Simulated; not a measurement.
# Ti6Ge5: field gradients as cell or settings change, part 2 of 4

Aim: follow the field gradients at the nuclei of Ti6Ge5 through further changes. The cell is a refined structure from the COD. Its positions were relaxed in an earlier run. Planned: ions relaxed at fixed cell; functional r2SCAN at the relaxed positions; a check of chi_scale with xc with algorithm with beta; z stretched by -3 %, ions relaxed.

DFT, PBE, plane-wave PAW, default files, scalar-relativistic, frozen cores, as far as a step names no other.

**3. Functional r2SCAN at the relaxed positions**

input.yaml reads:

```yaml
crystal:
  lattice:
    - [-3.977, 8.4575, 2.6165]
    - [3.977, -8.4575, 2.6165]
    - [3.977, 8.4575, -2.6165]
  atoms:
    - { symbol: Ti, position: [0.141652576, 0.1126398955, 0.2542924714] }
    - { symbol: Ti, position: [0.858347424, 0.8873601045, 0.7457075286] }
    - { symbol: Ti, position: [0.641652576, 0.3873601045, 0.0290126805] }
    - { symbol: Ti, position: [0.358347424, 0.6126398955, 0.9709873195] }
    - { symbol: Ti, position: [0.4368923701, 0.2422657721, 0.6791581422] }
    - { symbol: Ti, position: [0.5631076299, 0.7577342279, 0.3208418578] }
    - { symbol: Ti, position: [0.9368923701, 0.2577342279, 0.194626598] }
    - { symbol: Ti, position: [0.0631076299, 0.7422657721, 0.805373402] }
    - { symbol: Ti, position: [0.0585080922, 0.75, 0.3085080922] }
    - { symbol: Ti, position: [0.4414919078, 0.75, 0.6914919078] }
    - { symbol: Ti, position: [0.9414919078, 0.25, 0.6914919078] }
    - { symbol: Ti, position: [0.5585080922, 0.25, 0.3085080922] }
    - { symbol: Ge, position: [0.2888587183, 0.2991627169, 0.5880214352] }
    - { symbol: Ge, position: [0.7111412817, 0.7008372831, 0.4119785648] }
    - { symbol: Ge, position: [0.7888587183, 0.2008372831, 0.9896960015] }
    - { symbol: Ge, position: [0.2111412817, 0.7991627169, 0.0103039985] }
    - { symbol: Ge, position: [0.0678732608, 0.4025000458, 0.4703733066] }
    - { symbol: Ge, position: [0.9321267392, 0.5974999542, 0.5296266934] }
    - { symbol: Ge, position: [0.5678732608, 0.0974999542, 0.665373215] }
    - { symbol: Ge, position: [0.4321267392, 0.9025000458, 0.334626785] }
    - { symbol: Ge, position: [0.75, 0.75, 0.0] }
    - { symbol: Ge, position: [0.25, 0.25, 0.0] }
kpoints:
  mp_grid: { grid: [8, 8, 8] }
scf:
  occupations: { method: fermi_dirac, width: 0.05 }
hamiltonian:
  xc: r2scan
  pseudopotentials: { kind: paw, frozen_core: stored }
output:
  forces: true
  stress: true
  populations: true
  efg: { quadrupole_moments_barn: { Ti: 0.247, Ge: -0.196 } }
```

Run with:

```console
$ dft run input.yaml --threads 4 --pin off --max-ram 8192MiB --backend cpu --events-out ev --progress --plain --runs-dir out
```

The program printed:

```text
Warning: RAYON_NUM_THREADS=4 ignored (pool sized by the plan → 4); use --threads N
basis.fft_grid_basis auto: the FFT boxes are laid along the combinations [[1, 1, 0], [0, 1, 1], [0, 0, 1]] of the cell's own vectors, 5.233, 7.954 and 9.705 Å long. The dense box has 40×60×72 points. Along the cell's own vectors, as sized, it would have 72×72×72, 2.16 times as many. Of the 8 symmetry operations that the crystal satisfies within crystal.symmetry.tolerance (time reversal apart; of a slab, those that keep its plane) the dense box along the cell's own vectors carries 8, and the one as laid loses 6 of those. basis.fft_grid_basis: typed keeps the cell's own vectors: state it where this run's energies or levels are differenced outside the engine with another run's, or held beside a run that keeps those vectors.
Engine: dft, x86_64-unknown-linux-gnu
Pseudopotentials: kind: paw
Pseudopotential: Ti, paw, valence charge 12, recommended cutoff 500 eV (meta_gga), Ti.paw
Pseudopotential: Ge, paw, valence charge 14, recommended cutoff 500 eV (meta_gga), Ge.paw
Functional definition: r2SCAN
  parameter k0 = 0.174
  parameter k1 = 0.065
  parameter a1 = 4.9479
  exchange = r2scan_x(k0 = k0, k1 = k1, a1 = a1)
  correlation = r2scan_c
Crystal: 22 atoms, lattice volume = 352.029 Å³
Basis set: ecut = 500 eV, 8973 PW (Γ), FFT grids on a1+a2, a2+a3, a3, exchange–correlation on 160×240×288 points (64 copies of the dense FFT grid, shifted against one another)
Bands: 171, of which v1, the nominal top of the filled ones, is band 142 counted from 1 (141 counted from 0)
Symmetry: 8 space group operations
Space group: Ibam (ITA 72), of the structure as read, at distance tolerance 7.1e-5 Å
k-points: 95 of 512
Non-local potential: Ti, projectors of the file, l = 0: 3, l = 1: 2, l = 2: 3, l = 3: 1
Non-local potential: Ge, projectors of the file, l = 0: 2, l = 1: 2, l = 2: 3, l = 3: 1
PAW form: soft (Blöchl's): semilocal exchange-correlation on the pseudo side does not see the compensation charge
PAW frozen core: Ti, as the file was generated: the input asks for it (`frozen_core: stored`)
PAW frozen core: Ge, as the file was generated: the input asks for it (`frozen_core: stored`)
PAW one-centre angular grid: Ti, 590 points (default); XC on 160 Gauss nodes
PAW one-centre angular grid: Ge, 590 points (default); XC on 160 Gauss nodes
Initial density: superposition of atomic densities (neutral atoms: chi_scale 0, normalization atom), corrected by the library's trained network
Initial wavefunctions: pseudopotential atomic-orbital guess
Functional: x = r2scan, c = r2scan; τ floored in thin density (d = 2e-4 eV/Å³)
SCF iter   1: F=—  HF=-73097.155123 eV  |F-HF|=—  |Δ(HF+E_count)|=         —  Δρ=1.71e-2  dr2=1.57e0  dr2_τ=1.77e-1  ethr=1.77e-3  ⟨swp⟩=5.8  Hψ=62032  notcnv=0  defer=264
preconditioner: auto → Kerker (q_TF=auto, 2.632 Å⁻¹)  [metal: Δε(μ)=0.001 eV  Ē_g=17.012 eV  σ=0.050 eV  W_gap=0.01  n_scr=98 (ndim 8)  ℏωp=27.1 eV  f_vac=0.000  D(μ)=17.63/eV (n_scr^D=164)]
SCF iter   2: F=—  HF=-73097.320182 eV  |F-HF|=—  |Δ(HF+E_count)|=   1.65e-1  Δρ=6.50e-3  dr2=2.30e-1  dr2_τ=2.53e-2  ethr=5.53e-4  ⟨swp⟩=3.0  Hψ=33153  notcnv=0  defer=1100
SCF iter   3: F=—  HF=-73097.323208 eV  |F-HF|=—  |Δ(HF+E_count)|=   3.03e-3  Δρ=4.53e-3  dr2=1.53e-1  dr2_τ=7.84e-3  ethr=8.11e-5  ⟨swp⟩=2.9  Hψ=19737  notcnv=0  defer=1100
SCF iter   4: F=—  HF=-73097.318493 eV  |F-HF|=—  |Δ(HF+E_count)|=   4.71e-3  Δρ=2.11e-3  dr2=1.27e-2  dr2_τ=1.08e-3  ethr=5.40e-5  ⟨swp⟩=2.1  Hψ=18484  notcnv=0  defer=1100
SCF iter   5: F=—  HF=-73097.322769 eV  |F-HF|=—  |Δ(HF+E_count)|=   4.28e-3  Δρ=6.01e-4  dr2=2.11e-3  dr2_τ=1.07e-4  ethr=4.48e-6  ⟨swp⟩=2.0  Hψ=29151  notcnv=0  defer=1100
SCF iter   6: F=—  HF=-73097.322799 eV  |F-HF|=—  |Δ(HF+E_count)|=   2.97e-5  Δρ=4.04e-4  dr2=1.41e-3  dr2_τ=5.34e-5  ethr=7.43e-7  ⟨swp⟩=3.0  Hψ=29744  notcnv=0  defer=1095
SCF iter   7: F=—  HF=-73097.322760 eV  |F-HF|=—  |Δ(HF+E_count)|=   3.86e-5  Δρ=1.15e-4  dr2=7.89e-5  dr2_τ=2.94e-6  ethr=4.95e-7  ⟨swp⟩=2.0  Hψ=16789  notcnv=0  defer=1095
SCF iter   8: F=—  HF=-73097.322902 eV  |F-HF|=—  |Δ(HF+E_count)|=   1.42e-4  Δρ=4.53e-5  dr2=1.51e-5  dr2_τ=2.89e-7  ethr=2.78e-8  ⟨swp⟩=2.0  Hψ=19889  notcnv=0  defer=1095
SCF iter   9: F=—  HF=-73097.322904 eV  |F-HF|=—  |Δ(HF+E_count)|=   1.59e-6  Δρ=1.02e-5  dr2=1.07e-6  dr2_τ=1.80e-8  ethr=5.33e-9  ⟨swp⟩=2.0  Hψ=18772  notcnv=0  defer=1095
SCF iter  10: F=—  HF=-73097.322904 eV  |F-HF|=—  |Δ(HF+E_count)|=   5.81e-8  Δρ=3.79e-6  dr2=1.20e-7  dr2_τ=2.11e-9  ethr=3.77e-10  ⟨swp⟩=2.0  Hψ=18458  notcnv=0  defer=1095
SCF iter  11: F=-73097.322904 eV  HF=-73097.322904 eV  |F-HF|=9.74e-9  |Δ(HF+E_count)|=   1.21e-9  Δρ=1.14e-6  dr2=6.52e-9  dr2_τ=1.25e-10  ethr=3.52e-11  ⟨swp⟩=9.6  Hψ=55568  notcnv=0
SCF 1 converged in 11 iterations: F = -73097.322904 eV  dr2 = 6.52e-9
SCF converged after 11 iterations
Free energy (F): -73097.322904 eV
Harris-Foulkes:  -73097.322904 eV  (|F-HF|=9.74e-9)
Internal energy: -73097.174938 eV  (E = F + TS)
E sigma→0 (E₀):  -73097.248921 eV
Entropy (-TS):   -0.147966 eV (-6.726 meV/atom)
Fermi energy:    14.030375 eV
--- Per-component energies (eV) ---
  E_band       = -2751.885389
  E_kinetic    = 4404.031952
  E_local      = -29785.310031  (includes V_loc(G=0)·N_el)
  E_nonlocal   = 4278.014203
  E_hartree    = 12959.413177
  E_xc         = -1824.562458
  E_vxc        = -2300.013143  (∫ρ·V_xc dr)
  E_paw        = -33022.753449  (= ΣΔE_a)
  E_vpaw       = -5416.688303  (= ΣTr[D̂ρ^β])
  E_aug_tail   = 0.001232  (compensation charges beyond the density's cutoff)
  E_vtau       = 149.249483  (kinetic-family band-sum trace: ∫τ·v_τ [+ j·A + Jᵃ·Aᵃ] dr)
  E_ewald      = -30106.009564
  E_smearing   = -0.147966  (= −TS)
  E_closure    = 0.000000  (closes the sum)
  Σ components = -73097.322904   (vs F -73097.322904, Δ=0.00e0)
--- Forces (eV/Å), atoms counted from 1 ---
  atom   1  Ti     0.00684976    -0.00021640     0.00000000
  atom   2  Ti    -0.00684976     0.00021640     0.00000000
  atom   3  Ti    -0.00684976    -0.00021640    -0.00000000
  atom   4  Ti     0.00684976     0.00021640     0.00000000
  atom   5  Ti    -0.03218362     0.05547383     0.00000000
  atom   6  Ti     0.03218362    -0.05547383    -0.00000000
  atom   7  Ti     0.03218362     0.05547383     0.00000000
  atom   8  Ti    -0.03218362    -0.05547383     0.00000000
  atom   9  Ti     0.00000000     0.05115235    -0.00000000
  atom  10  Ti     0.00000000    -0.05115235    -0.00000000
  atom  11  Ti    -0.00000000    -0.05115235     0.00000000
  atom  12  Ti    -0.00000000     0.05115235     0.00000000
  atom  13  Ge     0.01430406     0.03040619    -0.00000000
  atom  14  Ge    -0.01430406    -0.03040619     0.00000000
  atom  15  Ge    -0.01430406     0.03040619     0.00000000
  atom  16  Ge     0.01430406    -0.03040619    -0.00000000
  atom  17  Ge     0.00901365     0.00027040    -0.00000000
  atom  18  Ge    -0.00901365    -0.00027040     0.00000000
  atom  19  Ge    -0.00901365     0.00027040     0.00000000
  atom  20  Ge     0.00901365    -0.00027040    -0.00000000
  atom  21  Ge    -0.00000000     0.00000000    -0.00000000
  atom  22  Ge     0.00000000    -0.00000000     0.00000000
  max |Σ_I F_I| component: 2.43e-17 eV/Å
--- Stress (GPa, compression-positive) ---
       -1.313780      -0.000000      -0.000000
       -0.000000      -1.249588      -0.000000
       -0.000000      -0.000000      -1.205988
  P = ⅓ Tr σ = -1.2565 GPa (-12.565 kbar)
--- PAW observables at the nuclei: V_zz in 10²¹ V/m², potentials from the cell's mean, atoms counted from 1 ---
  atom   1  Ti V_zz =    +2.042559   η = 0.5340   by run symmetry: allowed   C_q = +12.1990 MHz
            electrostatic potential = -2531.008809 V   contact ρ = none
  atom   2  Ti V_zz =    +2.042559   η = 0.5340   by run symmetry: allowed   C_q = +12.1990 MHz
            electrostatic potential = -2531.008809 V   contact ρ = none
  atom   3  Ti V_zz =    +2.042559   η = 0.5340   by run symmetry: allowed   C_q = +12.1990 MHz
            electrostatic potential = -2531.008809 V   contact ρ = none
  atom   4  Ti V_zz =    +2.042559   η = 0.5340   by run symmetry: allowed   C_q = +12.1990 MHz
            electrostatic potential = -2531.008809 V   contact ρ = none
  atom   5  Ti V_zz =    -2.432957   η = 0.6790   by run symmetry: allowed   C_q = -14.5307 MHz
            electrostatic potential = -2531.624583 V   contact ρ = none
  atom   6  Ti V_zz =    -2.432957   η = 0.6790   by run symmetry: allowed   C_q = -14.5307 MHz
            electrostatic potential = -2531.624583 V   contact ρ = none
  atom   7  Ti V_zz =    -2.432957   η = 0.6790   by run symmetry: allowed   C_q = -14.5307 MHz
            electrostatic potential = -2531.624583 V   contact ρ = none
  atom   8  Ti V_zz =    -2.432957   η = 0.6790   by run symmetry: allowed   C_q = -14.5307 MHz
            electrostatic potential = -2531.624583 V   contact ρ = none
  atom   9  Ti V_zz =    -3.101548   η = 0.8961   by run symmetry: allowed   C_q = -18.5238 MHz
            electrostatic potential = -2532.062300 V   contact ρ = none
  atom  10  Ti V_zz =    -3.101548   η = 0.8961   by run symmetry: allowed   C_q = -18.5238 MHz
            electrostatic potential = -2532.062300 V   contact ρ = none
  atom  11  Ti V_zz =    -3.101548   η = 0.8961   by run symmetry: allowed   C_q = -18.5238 MHz
            electrostatic potential = -2532.062300 V   contact ρ = none
  atom  12  Ti V_zz =    -3.101548   η = 0.8961   by run symmetry: allowed   C_q = -18.5238 MHz
            electrostatic potential = -2532.062300 V   contact ρ = none
  atom  13  Ge V_zz =   -11.267095   η = 0.5751   by run symmetry: allowed   C_q = +53.3977 MHz
            electrostatic potential = -4328.223651 V   contact ρ = none
  atom  14  Ge V_zz =   -11.267095   η = 0.5751   by run symmetry: allowed   C_q = +53.3977 MHz
            electrostatic potential = -4328.223651 V   contact ρ = none
  atom  15  Ge V_zz =   -11.267095   η = 0.5751   by run symmetry: allowed   C_q = +53.3977 MHz
            electrostatic potential = -4328.223651 V   contact ρ = none
  atom  16  Ge V_zz =   -11.267095   η = 0.5751   by run symmetry: allowed   C_q = +53.3977 MHz
            electrostatic potential = -4328.223651 V   contact ρ = none
  atom  17  Ge V_zz =   -11.165417   η = 0.1316   by run symmetry: allowed   C_q = +52.9158 MHz
            electrostatic potential = -4328.247184 V   contact ρ = none
  atom  18  Ge V_zz =   -11.165417   η = 0.1316   by run symmetry: allowed   C_q = +52.9158 MHz
            electrostatic potential = -4328.247184 V   contact ρ = none
  atom  19  Ge V_zz =   -11.165417   η = 0.1316   by run symmetry: allowed   C_q = +52.9158 MHz
            electrostatic potential = -4328.247184 V   contact ρ = none
  atom  20  Ge V_zz =   -11.165417   η = 0.1316   by run symmetry: allowed   C_q = +52.9158 MHz
            electrostatic potential = -4328.247184 V   contact ρ = none
  atom  21  Ge V_zz =   -10.028537   η = 0.8786   by run symmetry: allowed   C_q = +47.5278 MHz
            electrostatic potential = -4327.951971 V   contact ρ = none
  atom  22  Ge V_zz =   -10.028537   η = 0.8786   by run symmetry: allowed   C_q = +47.5278 MHz
            electrostatic potential = -4327.951971 V   contact ρ = none
--- Band table (eV; the first three rows and the last of 95) ---
  k-point 0: bands = ["-45.6620", "-45.6618", "-45.6471", "-45.6471", "-45.2484", "-45.2482", "-45.2413", "-45.2412", "-44.9587", "-44.9585", "-44.8193", "-44.8193", "-20.9193", "-20.9172", "-20.8958", "-20.8955", "-20.8866", "-20.8837", "-20.8434", "-20.8415", "-20.8128", "-20.8084", "-20.7840", "-20.7810", "-20.5692", "-20.5593", "-20.5309", "-20.5135", "-20.5003", "-20.4941", "-20.4863", "-20.4858", "-20.4838", "-20.4768", "-20.4557", "-20.4513", "-20.4353", "-20.4340", "-20.2601", "-20.2566", "-20.2286", "-20.2281", "-20.1467", "-20.1451", "-20.1152", "-20.1151", "-19.5981", "-19.5977", "-11.1760", "-11.0546", "-11.0475", "-10.9338", "-10.9281", "-10.9208", "-10.9168", "-10.9076", "-10.9038", "-10.8703", "-10.7757", "-10.7631", "-10.7535", "-10.7358", "-10.7226", "-10.7214", "-10.7196", "-10.7177", "-10.7105", "-10.7100", "-10.7099", "-10.7096", "-10.7088", "-10.7084", "-10.7062", "-10.6922", "-10.6912", "-10.6904", "-10.6889", "-10.6878", "-10.6844", "-10.6827", "-10.6816", "-10.6757", "-10.6757", "-10.6746", "-10.6745", "-10.6679", "-10.6649", "-10.6620", "-10.6564", "-10.6549", "-10.6522", "-10.6513", "-10.6485", "-10.6480", "-10.6463", "-10.6459", "-10.6340", "-10.6313", "1.8134", "3.1485", "3.5170", "4.0606", "4.5552", "5.4993", "5.6495", "5.6735", "6.4258", "7.2048", "8.7284", "8.8418", "9.3210", "9.4238", "9.5387", "9.6766", "9.9822", "10.5025", "10.5464", "10.5618", "11.0058", "11.0267", "11.0324", "11.2163", "11.3352", "11.4184", "11.5555", "11.8283", "11.8548", "11.8614", "12.0575", "12.2917", "12.3916", "12.4759", "12.4814", "12.6946", "12.9593", "13.0455", "13.1791", "13.2142", "13.2489", "13.5080", "13.5507", "13.7822", "13.9532", "14.1354", "14.3254", "14.4289", "14.8321", "14.8846", "14.9274", "15.0414", "15.1650", "15.3676", "15.3806", "15.3992", "15.6965", "15.7251", "15.8580", "15.9290", "15.9340", "15.9960", "16.0406", "16.1079", "16.1174", "16.1545", "16.4914", "16.5393", "16.6336", "16.6606", "16.7352", "16.7706", "16.8041"]
[... 3 lines left out ...]
--- Löwdin populations: 22 sites ---
  site symbol       q [e]
     0     Ti     11.3513
     1     Ti     11.3513
     2     Ti     11.3513
     3     Ti     11.3513
     4     Ti     11.4212
     5     Ti     11.4212
     6     Ti     11.4212
     7     Ti     11.4212
     8     Ti     11.4920
     9     Ti     11.4920
    10     Ti     11.4920
    11     Ti     11.4920
    12     Ge     14.6528
    13     Ge     14.6528
    14     Ge     14.6528
    15     Ge     14.6528
    16     Ge     14.5039
    17     Ge     14.5039
    18     Ge     14.5039
    19     Ge     14.5039
    20     Ge     14.5484
    21     Ge     14.5484
  spilling = 0.004289 (of n_electrons = 284.000000)
```

Run time: 2 min. Hardware: 4 threads of Intel Xeon 6975P-C (Granite Rapids), shared host; peak memory 5.9 GiB.

The run ends with no gap over 0.1 eV on the mesh, largest force 0.064 eV/Å, pressure -1.3 GPa.

What changed since step 2 (V_zz in 10²¹ V/m²):

| site | atoms | V_zz, PBE, rigid cores | V_zz, r2SCAN, rigid cores | η, PBE, rigid cores | η, r2SCAN, rigid cores |
| --- | --- | --- | --- | --- | --- |
| Ti1 | 1, 2, 3, … | 2.06 | 2.04 | 0.47 | 0.53 |
| Ti5 | 5, 6, 7, … | -2.48 | -2.43 | 0.68 | 0.68 |
| Ti9 | 9, 10, 11, … | -3.11 | -3.10 | 0.90 | 0.90 |
| Ge13 | 13, 14, 15, … | -10.79 | -11.27 | 0.57 | 0.58 |
| Ge17 | 17, 18, 19, … | -10.79 | -11.17 | 0.14 | 0.13 |
| Ge21 | 21, 22 | -9.47 | -10.03 | 0.84 | 0.88 |

The sizes of the gradients above 0.15 moved by 2.6 % in the median, 6 % at the site that moves most (small gradients counted from 0.15; Ge21, -9.47 to -10.03). The cutoff follows the datasets, from 420 to 500 eV. With rigid cores the core electrons don't respond to the crystal's field.

[end of part 2 of 4]
